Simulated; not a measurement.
# Ho2C3: one candidate of a structure search

Where does this trial cell of Ho2C3 go when cell and atoms are let free?

Computed with an electronic-structure code (DFT PBE, scalar-relativistic, plane waves, PAW; 4f electrons in the core of a trivalent norm-conserving potential, unless a step's input says otherwise).

**1. The structure to begin with**

It takes space group P-3m1 (No. 164, trigonal). Conventional cell: a = 4.269 Å, b = 4.269 Å, c = 5.309 Å, α = 90.00°, β = 90.00°, γ = 120.00°. Around Ho (site symmetry 3m) lie 8 C at 2.56 to 3.00 Å. Around C (site symmetry -3m) lie 6 C at 2.67 Å and 6 Ho at 3.00 Å.

As a file:

```xyz
5
Lattice="4.2686 0.0000 0.0000 -2.1343 3.6967 0.0000 0.0000 0.0000 5.3089" Properties=species:S:1:pos:R:3 pbc="T T T"
Ho    2.1343    1.2322    1.7077
Ho    0.0000    2.4645    3.6012
C     2.1343    1.2322    4.2818
C     0.0000    2.4645    1.0270
C     0.0000    0.0000    0.0000
```

Recipe of the guess: species swapped into a database cell of In2Au3 (P-3m1, No. 164), with Ho on the In sites and C on the Au sites. Its size is a rough estimate.

**2. A first look at the guess**

input.yaml

```yaml
crystal:
  lattice:
    - [4.26857812, 0.0, 0.0]
    - [-2.13428906, 3.69669709, 0.0]
    - [0.0, 0.0, 5.30887575]
  atoms:
    - { symbol: Ho, position: [0.66666667, 0.33333333, 0.3216702] }
    - { symbol: Ho, position: [0.33333333, 0.66666667, 0.6783298] }
    - { symbol: C, position: [0.66666667, 0.33333333, 0.80654472] }
    - { symbol: C, position: [0.33333333, 0.66666667, 0.19345528] }
    - { symbol: C, position: [0.0, 0.0, 0.0] }
basis:
  ecutwfc: 690
kpoints:
  mp_grid: { grid: [6, 6, 4] }
hamiltonian:
  xc: pbe
  pseudopotentials:
    kind: paw
    paw: { Ho: "pseudopotentials/pbe/nc/lanthanide_3plus/Ho.nc.paw" }
scf:
  occupations: { method: gaussian, width: 0.1 }
  lower_state_search: "off"
output:
  forces: true
  stress: true
  eigenvalues: true
```

Started as:

```console
$ dft run input.yaml --threads 1 --pin off --max-ram 2560MiB --backend cpu --events-out ev --progress --plain --runs-dir out
```

The log of the run, shortened:

```text
Warning: RAYON_NUM_THREADS=1 ignored (pool sized by the plan → 1); use --threads N
Ho: read from a norm-conserving record beside PAW files; such a site has no one-centre terms, and under a hybrid no exact exchange with its core (scaled_semilocal), whatever hamiltonian.pseudopotentials.frozen_core_exchange says
[...]
Pseudopotentials: kind: paw
Pseudopotential: Ho, nc, valence charge 11, recommended cutoff 680.284656 eV (normal), <dir>
Pseudopotential: C, paw, valence charge 4, recommended cutoff 420 eV (normal), C.paw
Functional definition: PBE
[...]
Crystal: 5 atoms, lattice volume = 83.772 Å³
Basis set: ecut = 690 eV, 3449 PW (Γ), exchange–correlation on 80×80×96 points (8 copies of the dense FFT grid, shifted against one another)
[...]
SCF converged after 11 iterations
Free energy (F): -3148.002645 eV
[...]
E sigma→0 (E₀):  -3147.998163 eV
Entropy (-TS):   -0.008964 eV (-1.793 meV/atom)
Fermi energy:    9.231285 eV
[...]
--- Forces (eV/Å), atoms counted from 1 ---
  atom   1  Ho    -0.00000000     0.00000000    -4.58700352
  atom   2  Ho     0.00000000    -0.00000000     4.58700352
  atom   3  C     -0.00000000     0.00000000    -1.49837236
  atom   4  C      0.00000000    -0.00000000     1.49837236
  atom   5  C     -0.00000000     0.00000000     0.00000000
[...]
--- Stress (GPa, compression-positive) ---
       -9.228977       0.000000      -0.000000
        0.000000      -9.228977       0.000000
       -0.000000       0.000000     -13.971386
  P = ⅓ Tr σ = -10.8098 GPa (-108.098 kbar)
--- Band table (eV; the first three rows and the last of 24) ---
[... band rows left out ...]
[...]
```

It took 6 s on 1 thread of Arm Neoverse V2, shared host; peak memory 0.37 GiB.

The probe gives pressure -10.8 GPa, largest force 4.59 eV/Å, gap on this mesh none (metal). A cheap, loose relaxation comes first.

**3. Coarse relaxation**

input.yaml, as its differences from that of step 2:

```diff
@@ -27 +27,6 @@
   eigenvalues: true
+relax:
+  adjacent_minimum: "off"
+  f_tol: 0.04
+  max_steps: 70
+  cell: { stress_tol: 0.4 }
```

Started as:

```console
$ dft run input.yaml --threads 1 --pin off --max-ram 2560MiB --backend cpu --events-out ev --progress --plain --runs-dir out
```

The log of the run:

```text
Warning: RAYON_NUM_THREADS=1 ignored (pool sized by the plan → 1); use --threads N
Ho: read from a norm-conserving record beside PAW files; such a site has no one-centre terms, and under a hybrid no exact exchange with its core (scaled_semilocal), whatever hamiltonian.pseudopotentials.frozen_core_exchange says
Engine: dft, aarch64-unknown-linux-gnu
Pseudopotentials: kind: paw
Pseudopotential: Ho, nc, valence charge 11, recommended cutoff 680.284656 eV (normal), <dir>
Pseudopotential: C, paw, valence charge 4, recommended cutoff 420 eV (normal), C.paw
Functional definition: PBE
  parameter kappa = 0.804
  parameter beta = 0.06672455060314922
  exchange = pbe_x(kappa = kappa, mu = beta*pi^2/3)
  correlation = pbe_c(beta = beta)
Crystal: 5 atoms, lattice volume = 83.772 Å³
Basis set: ecut = 690 eV, 3449 PW (Γ), exchange–correlation on 80×80×96 points (8 copies of the dense FFT grid, shifted against one another)
Bands: 22, of which v1, the nominal top of the filled ones, is band 17 counted from 1 (16 counted from 0)
Symmetry: 12 space group operations
Space group: P-3m1 (ITA 164), of the structure as read, at distance tolerance 4.4e-5 Å
k-points: 24 of 144
Non-local potential: Ho, projectors of the file, l = 0: 2, l = 1: 2, l = 2: 2, l = 3: 1
Non-local potential: C, projectors of the file, l = 0: 2, l = 1: 2, l = 2: 1
PAW form: soft (Blöchl's): semilocal exchange-correlation on the pseudo side does not see the compensation charge
PAW one-centre angular grid: C, 110 points (default); XC on 64 Gauss nodes
Initial density: superposition of atomic densities (chi_scale 0.1, normalization cell, long waves kept (reshape's long-wave potential 0.04 eV rms))
Initial wavefunctions: pseudopotential atomic-orbital guess
Functional: x = pbe(κ = 0.804, μ = 0.2195149727645171), c = pbe(β = 0.06672455060314922)
SCF iter   1: F=—  HF=-3150.496338 eV  |F-HF|=—  |Δ(HF+E_count)|=         —  Δρ=8.79e-2  dr2=1.51e1  ethr=3.10e-3  ⟨swp⟩=6.4  Hψ=2378  notcnv=0
preconditioner: auto → Resta (q_TF=auto, 2.348 Å⁻¹)  ε∞=8.9  [insulator: Δε(μ)=0.161 eV  Ē_g=6.113 eV  σ=0.100 eV  W_gap=0.63  n_scr=20 (ndim 8)  ℏωp=17.2 eV  f_vac=0.000  D(μ)=0.26/eV (n_scr^D=0)  ε∞_Penn≈8.9]
SCF iter   2: F=—  HF=-3148.236777 eV  |F-HF|=—  |Δ(HF+E_count)|=    2.26e0  Δρ=3.05e-2  dr2=1.79e0  ethr=3.10e-3  ⟨swp⟩=3.4  Hψ=1214  notcnv=0  defer=22
preconditioner: auto → Kerker (q_TF=auto, 2.348 Å⁻¹)  [metal: Δε(μ)=0.070 eV  Ē_g=5.814 eV  σ=0.100 eV  W_gap=0.35  n_scr=20 (ndim 8)  ℏωp=17.2 eV  f_vac=0.000  D(μ)=0.63/eV (n_scr^D=0)]
SCF iter   3: F=—  HF=-3148.059299 eV  |F-HF|=—  |Δ(HF+E_count)|=   1.77e-1  Δρ=1.85e-2  dr2=4.69e-1  ethr=3.10e-3  ⟨swp⟩=2.9  Hψ=1057  notcnv=0  defer=15
SCF iter   4: F=—  HF=-3148.430107 eV  |F-HF|=—  |Δ(HF+E_count)|=   3.71e-1  Δρ=4.10e-2  dr2=2.98e0  ethr=1.38e-3  ⟨swp⟩=3.7  Hψ=1065  notcnv=0  defer=15  recentre
SCF iter   5: F=—  HF=-3148.026763 eV  |F-HF|=—  |Δ(HF+E_count)|=   4.03e-1  Δρ=1.11e-2  dr2=2.13e-1  ethr=1.38e-3  ⟨swp⟩=3.0  Hψ=1086  notcnv=0  defer=13
SCF iter   6: F=—  HF=-3148.003517 eV  |F-HF|=—  |Δ(HF+E_count)|=   2.32e-2  Δρ=1.78e-3  dr2=5.42e-3  ethr=6.27e-4  ⟨swp⟩=2.0  Hψ=674  notcnv=0  defer=13
SCF iter   7: F=—  HF=-3148.002548 eV  |F-HF|=—  |Δ(HF+E_count)|=   9.68e-4  Δρ=5.69e-4  dr2=4.61e-4  ethr=1.59e-5  ⟨swp⟩=2.0  Hψ=809  notcnv=0  defer=13
SCF iter   8: F=—  HF=-3148.002533 eV  |F-HF|=—  |Δ(HF+E_count)|=   1.54e-5  Δρ=2.26e-4  dr2=7.73e-5  ethr=1.36e-6  ⟨swp⟩=2.2  Hψ=696  notcnv=0  defer=13
SCF iter   9: F=—  HF=-3148.002646 eV  |F-HF|=—  |Δ(HF+E_count)|=   1.13e-4  Δρ=8.64e-5  dr2=1.31e-5  ethr=2.27e-7  ⟨swp⟩=2.4  Hψ=815  notcnv=0  defer=13
SCF iter  10: F=—  HF=-3148.002645 eV  |F-HF|=—  |Δ(HF+E_count)|=   1.19e-6  Δρ=1.25e-5  dr2=2.94e-7  ethr=3.85e-8  ⟨swp⟩=2.1  Hψ=711  notcnv=0  defer=13
SCF iter  11: F=-3148.002645 eV  HF=-3148.002645 eV  |F-HF|=8.86e-9  |Δ(HF+E_count)|=   7.10e-9  Δρ=4.39e-6  dr2=2.51e-8  ethr=2.94e-10  ⟨swp⟩=12.1  Hψ=3007  notcnv=0
the search or the solves at the SCF's close seem to have found levels that the self-consistency loop had missed (the run counts 1). By its estimate they hold under 1e-12 electrons; where the run keeps them, the occupations were computed again with them
SCF 1 converged in 11 iterations: F = -3148.002645 eV  dr2 = 2.51e-8
relax step   1: F+E_penalty+E_count = -3148.00264472 eV  Δ(F+E_penalty+E_count) = +0.000e0 eV  max|allowed force component| = 4.587e0 eV/Å  Δτ_max = 0.0000 Å  P = -10.810 GPa  Ω = 83.772 Å³  (11 SCF iters, dr2 threshold 1.00e-7 eV, accepted)
Crystal: 5 atoms, lattice volume = 80.822 Å³
Basis set: ecut = 690 eV, 3377 PW (Γ), exchange–correlation on 80×80×96 points (8 copies of the dense FFT grid, shifted against one another)
Initial density: handed on by an earlier stage of this run
Initial wavefunctions: those handed on with the density
iter 1 solved again at ethr=1.90e-3 eV; its pass at ethr=3.10e-3 eV (dr2=6.45e-1 eV) is discarded
SCF iter   1: F=—  HF=-3149.984148 eV  |F-HF|=—  |Δ(HF+E_count)|=         —  Δρ=1.72e-2  dr2=6.46e-1  ethr=1.90e-3  ⟨swp⟩=1.0  Hψ=4003  notcnv=0
preconditioner: auto → Kerker (q_TF=auto, 2.362 Å⁻¹)  [metal: Δε(μ)=0.041 eV  Ē_g=6.086 eV  σ=0.100 eV  W_gap=0.22  n_scr=20 (ndim 8)  ℏωp=17.5 eV  f_vac=0.000  D(μ)=1.71/eV (n_scr^D=8)]
SCF iter   2: F=—  HF=-3149.887824 eV  |F-HF|=—  |Δ(HF+E_count)|=   9.63e-2  Δρ=9.06e-3  dr2=2.19e-1  ethr=1.90e-3  ⟨swp⟩=1.8  Hψ=561  notcnv=0
SCF iter   3: F=—  HF=-3149.842826 eV  |F-HF|=—  |Δ(HF+E_count)|=   4.50e-2  Δρ=2.05e-3  dr2=7.25e-3  ethr=6.45e-4  ⟨swp⟩=2.7  Hψ=818  notcnv=0
SCF iter   4: F=—  HF=-3149.842341 eV  |F-HF|=—  |Δ(HF+E_count)|=   4.85e-4  Δρ=8.89e-4  dr2=1.26e-3  ethr=2.13e-5  ⟨swp⟩=2.5  Hψ=907  notcnv=0
SCF iter   5: F=—  HF=-3149.842204 eV  |F-HF|=—  |Δ(HF+E_count)|=   1.37e-4  Δρ=5.18e-4  dr2=2.59e-4  ethr=3.71e-6  ⟨swp⟩=2.0  Hψ=750  notcnv=0
SCF iter   6: F=—  HF=-3149.842287 eV  |F-HF|=—  |Δ(HF+E_count)|=   8.29e-5  Δρ=1.36e-4  dr2=1.40e-5  ethr=7.61e-7  ⟨swp⟩=2.0  Hψ=749  notcnv=0
SCF iter   7: F=—  HF=-3149.842288 eV  |F-HF|=—  |Δ(HF+E_count)|=   1.51e-6  Δρ=3.33e-5  dr2=1.92e-6  ethr=4.13e-8  ⟨swp⟩=2.0  Hψ=887  notcnv=0
SCF iter   8: F=-3149.842288 eV  HF=-3149.842288 eV  |F-HF|=1.53e-9  |Δ(HF+E_count)|=   1.28e-7  Δρ=9.05e-6  dr2=9.24e-8  ethr=1.47e-9  ⟨swp⟩=8.0  Hψ=2908  notcnv=0
SCF 2 converged in 8 iterations: F = -3149.842288 eV  dr2 = 9.24e-8
relax step   2: F+E_penalty+E_count = -3149.84228793 eV  Δ(F+E_penalty+E_count) = -1.840e0 eV  max|allowed force component| = 2.812e0 eV/Å  Δτ_max = 0.1950 Å  P = -8.830 GPa  Ω = 80.822 Å³  energy of the carried Pulay correction = +1.844e-4 eV  (8 SCF iters, dr2 threshold 5.00e-7 eV, accepted)
Crystal: 5 atoms, lattice volume = 75.168 Å³
Basis set: ecut = 690 eV, 3063 PW (Γ), exchange–correlation on 80×80×96 points (8 copies of the dense FFT grid, shifted against one another)
iter 1 solved again at ethr=1.53e-3 eV; its pass at ethr=3.10e-3 eV (dr2=5.19e-1 eV) is discarded
SCF iter   1: F=—  HF=-3150.887741 eV  |F-HF|=—  |Δ(HF+E_count)|=         —  Δρ=1.78e-2  dr2=5.19e-1  ethr=1.53e-3  ⟨swp⟩=1.0  Hψ=4025  notcnv=0
preconditioner: auto → Kerker (q_TF=auto, 2.390 Å⁻¹)  [metal: Δε(μ)=0.086 eV  Ē_g=13.770 eV  σ=0.100 eV  W_gap=0.40  n_scr=20 (ndim 8)  ℏωp=23.5 eV  f_vac=0.000  D(μ)=2.07/eV (n_scr^D=20)]
SCF iter   2: F=—  HF=-3150.811256 eV  |F-HF|=—  |Δ(HF+E_count)|=   7.65e-2  Δρ=9.58e-3  dr2=1.84e-1  ethr=1.53e-3  ⟨swp⟩=1.4  Hψ=540  notcnv=0
preconditioner: auto → Resta (q_TF=auto, 2.390 Å⁻¹)  ε∞=3.9  [insulator: Δε(μ)=0.128 eV  Ē_g=13.771 eV  σ=0.100 eV  W_gap=0.63  n_scr=20 (ndim 8)  ℏωp=23.5 eV  f_vac=0.000  D(μ)=1.64/eV (n_scr^D=8)  ε∞_Penn≈3.9]
SCF iter   3: F=—  HF=-3150.771275 eV  |F-HF|=—  |Δ(HF+E_count)|=   4.00e-2  Δρ=1.73e-3  dr2=2.27e-3  ethr=5.42e-4  ⟨swp⟩=3.6  Hψ=960  notcnv=0
SCF iter   4: F=—  HF=-3150.771336 eV  |F-HF|=—  |Δ(HF+E_count)|=   6.05e-5  Δρ=4.19e-4  dr2=3.71e-4  ethr=6.67e-6  ⟨swp⟩=2.3  Hψ=927  notcnv=0
SCF iter   5: F=—  HF=-3150.771439 eV  |F-HF|=—  |Δ(HF+E_count)|=   1.03e-4  Δρ=1.18e-4  dr2=1.41e-5  ethr=1.09e-6  ⟨swp⟩=2.1  Hψ=709  notcnv=0
SCF iter   6: F=—  HF=-3150.771447 eV  |F-HF|=—  |Δ(HF+E_count)|=   8.44e-6  Δρ=3.15e-5  dr2=9.61e-7  ethr=4.15e-8  ⟨swp⟩=2.2  Hψ=877  notcnv=0
SCF iter   7: F=-3150.771448 eV  HF=-3150.771448 eV  |F-HF|=1.96e-8  |Δ(HF+E_count)|=   8.07e-7  Δρ=8.37e-6  dr2=7.60e-8  ethr=1.47e-9  ⟨swp⟩=7.6  Hψ=2828  notcnv=0
SCF 3 converged in 7 iterations: F = -3150.771448 eV  dr2 = 7.60e-8
relax step   3: F+E_penalty+E_count = -3150.77144815 eV  Δ(F+E_penalty+E_count) = -9.292e-1 eV  max|allowed force component| = 8.049e-1 eV/Å  Δτ_max = 0.1950 Å  P = +0.375 GPa  Ω = 75.168 Å³  energy of the carried Pulay correction = +5.567e-4 eV  (7 SCF iters, dr2 threshold 5.00e-7 eV, accepted)
[... 11 lines left out ...]
relax step   4: F+E_penalty+E_count = -3150.87871823 eV  Δ(F+E_penalty+E_count) = -1.073e-1 eV  max|allowed force component| = 4.767e-1 eV/Å  Δτ_max = 0.0894 Å  P = +0.675 GPa  Ω = 74.745 Å³  energy of the carried Pulay correction = +5.857e-4 eV  (6 SCF iters, dr2 threshold 5.00e-7 eV, accepted)
[... 12 lines left out ...]
relax step   5: F+E_penalty+E_count = -3150.94763826 eV  Δ(F+E_penalty+E_count) = -6.892e-2 eV  max|allowed force component| = 1.615e-1 eV/Å  Δτ_max = 0.1340 Å  P = +0.071 GPa  Ω = 74.685 Å³  energy of the carried Pulay correction = +5.898e-4 eV  (7 SCF iters, dr2 threshold 5.00e-7 eV, accepted)
[... 10 lines left out ...]
relax step   6: F+E_penalty+E_count = -3150.96776091 eV  Δ(F+E_penalty+E_count) = -2.012e-2 eV  max|allowed force component| = 4.782e-2 eV/Å  Δτ_max = 0.0563 Å  P = -0.069 GPa  Ω = 74.594 Å³  energy of the carried Pulay correction = +5.961e-4 eV  (6 SCF iters, dr2 threshold 5.00e-7 eV, accepted)
[... 11 lines left out ...]
relax step   7: F+E_penalty+E_count = -3150.96904185 eV  Δ(F+E_penalty+E_count) = -1.281e-3 eV  max|allowed force component| = 7.778e-2 eV/Å  Δτ_max = 0.0425 Å  P = +0.270 GPa  Ω = 74.325 Å³  energy of the carried Pulay correction = +6.146e-4 eV  (6 SCF iters, dr2 threshold 5.00e-7 eV, accepted)
[... 10 lines left out ...]
relax step   8: F+E_penalty+E_count = -3150.97047946 eV  Δ(F+E_penalty+E_count) = -1.438e-3 eV  max|allowed force component| = 2.319e-2 eV/Å  Δτ_max = 0.0242 Å  P = -0.155 GPa  Ω = 74.621 Å³  energy of the carried Pulay correction = +5.942e-4 eV  (6 SCF iters, dr2 threshold 3.78e-7 eV, accepted)
[... 12 lines left out ...]
relax step   9: F+E_penalty+E_count = -3150.97078304 eV  Δ(F+E_penalty+E_count) = -3.036e-4 eV  max|allowed force component| = 1.665e-3 eV/Å  Δτ_max = 0.0041 Å  P = +0.003 GPa  Ω = 74.512 Å³  energy of the carried Pulay correction = +6.017e-4 eV  (6 SCF iters, dr2 threshold 5.00e-7 eV, accepted)
Basis set: ecut = 690 eV, 3065 PW (Γ), exchange–correlation on 72×72×90 points (8 copies of the dense FFT grid, shifted against one another)
Initial wavefunctions: pseudopotential atomic-orbital guess (no wavefunctions were taken with the density)
iter 1 solved again at ethr=2.08e-7 eV; its pass at ethr=3.10e-3 eV (dr2=7.09e-5 eV) is discarded
SCF iter   1: F=—  HF=-3150.970502 eV  |F-HF|=—  |Δ(HF+E_count)|=         —  Δρ=3.65e-5  dr2=6.13e-8  ethr=2.08e-7  ⟨swp⟩=4.2  Hψ=4121  notcnv=0
preconditioner: auto → Kerker (q_TF=auto, 2.394 Å⁻¹)  [metal: Δε(μ)=0.018 eV  Ē_g=13.721 eV  σ=0.100 eV  W_gap=0.10  n_scr=20 (ndim 8)  ℏωp=23.6 eV  f_vac=0.000  D(μ)=2.05/eV (n_scr^D=20)]
SCF iter   2: F=—  HF=-3150.970510 eV  |F-HF|=—  |Δ(HF+E_count)|=   8.32e-6  Δρ=1.87e-5  dr2=1.60e-8  ethr=1.80e-10  ⟨swp⟩=3.2  Hψ=1145  notcnv=0
iter 3 did not close the SCF: its close was put off for the readings that it lacked (scf_convergence_deferred on its scf_iter line)
SCF iter   3: F=-3150.970510 eV  HF=-3150.970510 eV  |F-HF|=7.03e-10  |Δ(HF+E_count)|=   2.48e-7  Δρ=1.25e-6  dr2=2.20e-10  ethr=4.72e-11  ⟨swp⟩=2.0  Hψ=893  notcnv=0
iter 4 did not close the SCF: its close was put off for the readings that it lacked (scf_convergence_deferred on its scf_iter line)
SCF iter   4: F=-3150.970510 eV  HF=-3150.970510 eV  |F-HF|=2.00e-11  |Δ(HF+E_count)|=  7.15e-10  Δρ=2.98e-7  dr2=5.07e-11  ethr=1.00e-12  ⟨swp⟩=2.0  Hψ=829  notcnv=0
iter 5 did not close the SCF: its close was put off for the readings that it lacked (scf_convergence_deferred on its scf_iter line)
SCF iter   5: F=-3150.970510 eV  HF=-3150.970510 eV  |F-HF|=3.64e-12  |Δ(HF+E_count)|=  2.86e-11  Δρ=1.55e-7  dr2=5.87e-12  ethr=1.00e-12  ⟨swp⟩=1.2  Hψ=548  notcnv=0
SCF iter   6: F=-3150.970510 eV  HF=-3150.970510 eV  |F-HF|=9.09e-13  |Δ(HF+E_count)|=  3.64e-12  Δρ=7.42e-8  dr2=1.32e-12  ethr=1.00e-12  ⟨swp⟩=2.7  Hψ=1539  notcnv=0
SCF 10 converged in 6 iterations: F = -3150.970510 eV  dr2 = 1.32e-12
relax step  10: F+E_penalty+E_count = -3150.97051043 eV  Δ(F+E_penalty+E_count) = +2.726e-4 eV  max|allowed force component| = 1.626e-3 eV/Å  Δτ_max = 0.0000 Å  P = -0.006 GPa  Ω = 74.512 Å³  stress off target by 2.51e-2 GPa  SCF on the basis re-selected at this cell (its energy is not comparable with the rows above)  (6 SCF iters)
basis re-selected at this cell: Δ(F+E_penalty+E_count) = +2.726e-4 eV, ΔP = -0.008 GPa vs the last step (what re-selecting the basis moved, of the pressure what is left beyond the Pulay correction that the steps carried, after the strain that the cell walked since its last selection, with what the two solves' SCF thresholds leave and, on support functions, any second-order correction that the steps lacked; it is no measure of the basis error at this ecutwfc). The dense FFT grid was sized anew with the basis: this SCF ran on 36×36×45 points, the steps before it on 40×40×48, so part of this shift can come from that change (see relax.cell in the input reference). This SCF's stress stands 2.51e-2 GPa from its target on what of the cell is left free (relax.cell.stress_tol is 4.00e-1 GPa) and its largest allowed force component is 1.63e-3 eV/Å (relax.f_tol is 4.00e-2 eV/Å): within both
SCF converged after 6 iterations
Free energy (F): -3150.970510 eV
Harris-Foulkes:  -3150.970510 eV  (|F-HF|=9.09e-13)
Internal energy: -3150.960284 eV  (E = F + TS)
E sigma→0 (E₀):  -3150.965397 eV
Entropy (-TS):   -0.010226 eV (-2.045 meV/atom)
Fermi energy:    10.387561 eV
--- Per-component energies (eV) ---
  E_band       = -185.044285
  E_kinetic    = 840.585496
  E_local      = -1260.068825  (includes V_loc(G=0)·N_el)
  E_nonlocal   = 112.438335
  E_hartree    = 360.486167
  E_xc         = -745.360251
  E_vxc        = -583.678312  (∫ρ·V_xc dr)
  E_paw        = -294.045392  (= ΣΔE_a)
  E_vpaw       = -15.293312  (= ΣTr[D̂ρ^β])
  E_aug_tail   = 0.000002  (compensation charges beyond the density's cutoff)
  E_ewald      = -2164.995816
  E_smearing   = -0.010226  (= −TS)
  E_closure    = -0.000000  (closes the sum)
  Σ components = -3150.970510   (vs F -3150.970510, Δ=0.00e0)
--- Forces (eV/Å), atoms counted from 1 ---
  atom   1  Ho    -0.00000000     0.00000000     0.00056149
  atom   2  Ho     0.00000000    -0.00000000    -0.00056149
  atom   3  C     -0.00000000     0.00000000     0.00162552
  atom   4  C      0.00000000    -0.00000000    -0.00162552
  atom   5  C      0.00000000    -0.00000000     0.00000000
  max |Σ_I F_I| component: 1.85e-17 eV/Å
--- Stress (GPa, compression-positive) ---
        0.004151       0.000000       0.000000
        0.000000       0.004151      -0.000000
        0.000000      -0.000000      -0.025094
  P = ⅓ Tr σ = -0.0056 GPa (-0.056 kbar)
--- Band table (eV; the first three rows and the last of 24) ---
  k-point 0: bands = ["-37.1035", "-37.0376", "-12.4145", "-12.1012", "-12.1012", "-11.9087", "-11.9087", "-11.7424", "-1.0754", "1.0255", "2.9375", "7.1392", "7.1392", "8.5939", "8.5939", "9.6114", "9.6847", "11.3712", "11.3712", "11.5473", "12.9848", "12.9848"]
  k-point 1: bands = ["-37.0945", "-37.0466", "-12.3322", "-12.0740", "-12.0740", "-11.9360", "-11.9360", "-11.8563", "-0.7899", "1.0028", "3.0317", "6.9892", "6.9892", "8.5550", "8.5550", "8.6584", "9.4974", "10.5670", "11.3888", "11.3888", "13.8181", "13.8181"]
  k-point 2: bands = ["-37.0787", "-37.0625", "-12.1471", "-12.0724", "-12.0208", "-12.0208", "-11.9892", "-11.9892", "-0.4256", "0.8779", "3.1992", "6.8642", "6.8642", "7.7686", "8.4778", "8.4778", "9.3548", "9.9504", "11.5272", "11.5272", "14.9945", "14.9945"]
  k-point 23: bands = ["-37.0638", "-37.0638", "-12.4360", "-12.4360", "-12.2013", "-12.0918", "-11.8085", "-11.8085", "1.0198", "2.0380", "2.0380", "6.2869", "6.2869", "7.8929", "9.0868", "9.0868", "10.2308", "11.0664", "11.3953", "11.3953", "14.2925", "14.3016"]
--- Relaxed structure (9 steps of the walk, 9 accepted, 1 SCFs on fresh bases) ---
  F+E_penalty+E_count = -3150.97051043 eV   max|allowed force component| = 1.626e-3 eV/Å   (the final SCF, on the basis selected at the relaxed cell)
  cell:  # Å, volume = 74.5124 Å³
    - [4.086531098882852, -4.3399316997143794e-33, -3.4201618862268685e-17]
    - [-2.043265549441426, 3.539039744987687, 1.7100809431134346e-17]
    - [-4.2536915076446986e-17, 4.517691442739742e-33, 5.152151085646515]
  atoms:
    - { symbol: Ho, position: [0.6666666666666667, 0.33333333333333337, 0.24037746925957043] }
    - { symbol: Ho, position: [0.33333333333333337, 0.6666666666666667, 0.7596225307404295] }
    - { symbol: C, position: [0.6666666666666667, 0.33333333333333337, 0.7169107992075819] }
    - { symbol: C, position: [0.33333333333333337, 0.6666666666666667, 0.28308920079241817] }
    - { symbol: C, position: [7.2736642919675e-35, 1.4848120383957371e-34, 1.1763327694223216e-18] }
```

Run time: 45 s. Hardware: 1 thread of Arm Neoverse V2, shared host; peak memory 0.39 GiB.

The steps of the relaxation:

```csv
step,energy from step 1 (eV/cell),largest force component (eV/Å),pressure (GPa),volume (Å³)
1,0.0000,4.5870,-10.81,83.77
2,-1.8396,2.8116,-8.83,80.82
3,-2.7688,0.8049,0.38,75.17
4,-2.8761,0.4767,0.67,74.74
5,-2.9450,0.1615,0.07,74.68
6,-2.9651,0.0478,-0.07,74.59
7,-2.9664,0.0778,0.27,74.32
8,-2.9678,0.0232,-0.16,74.62
9,-2.9681,0.0017,0.00,74.51
10,-2.9679,0.0016,-0.01,74.51
```

Step 1 is the start. Step 10 repeats the geometry before it on a plane-wave basis chosen anew for that cell, so its energy need not be comparable with the rows above.

|  | before | after | change |
| --- | --- | --- | --- |
| a (Å) | 4.269 | 4.087 | -4.3 % |
| b (Å) | 4.269 | 4.087 | -4.3 % |
| c (Å) | 5.309 | 5.152 | -3.0 % |
| volume (Å³/atom) | 16.75 | 14.90 | -11.1 % |
| shortest distance (Å) | 2.557 | 2.370 | -7.3 % |
| space group (0.01 Å) | P-3m1 | P-3m1 | same |

Forces and stress were held to the start's 12 operations: a distortion of lower symmetry was not tested.

(Part 1 of 3 ends here.)
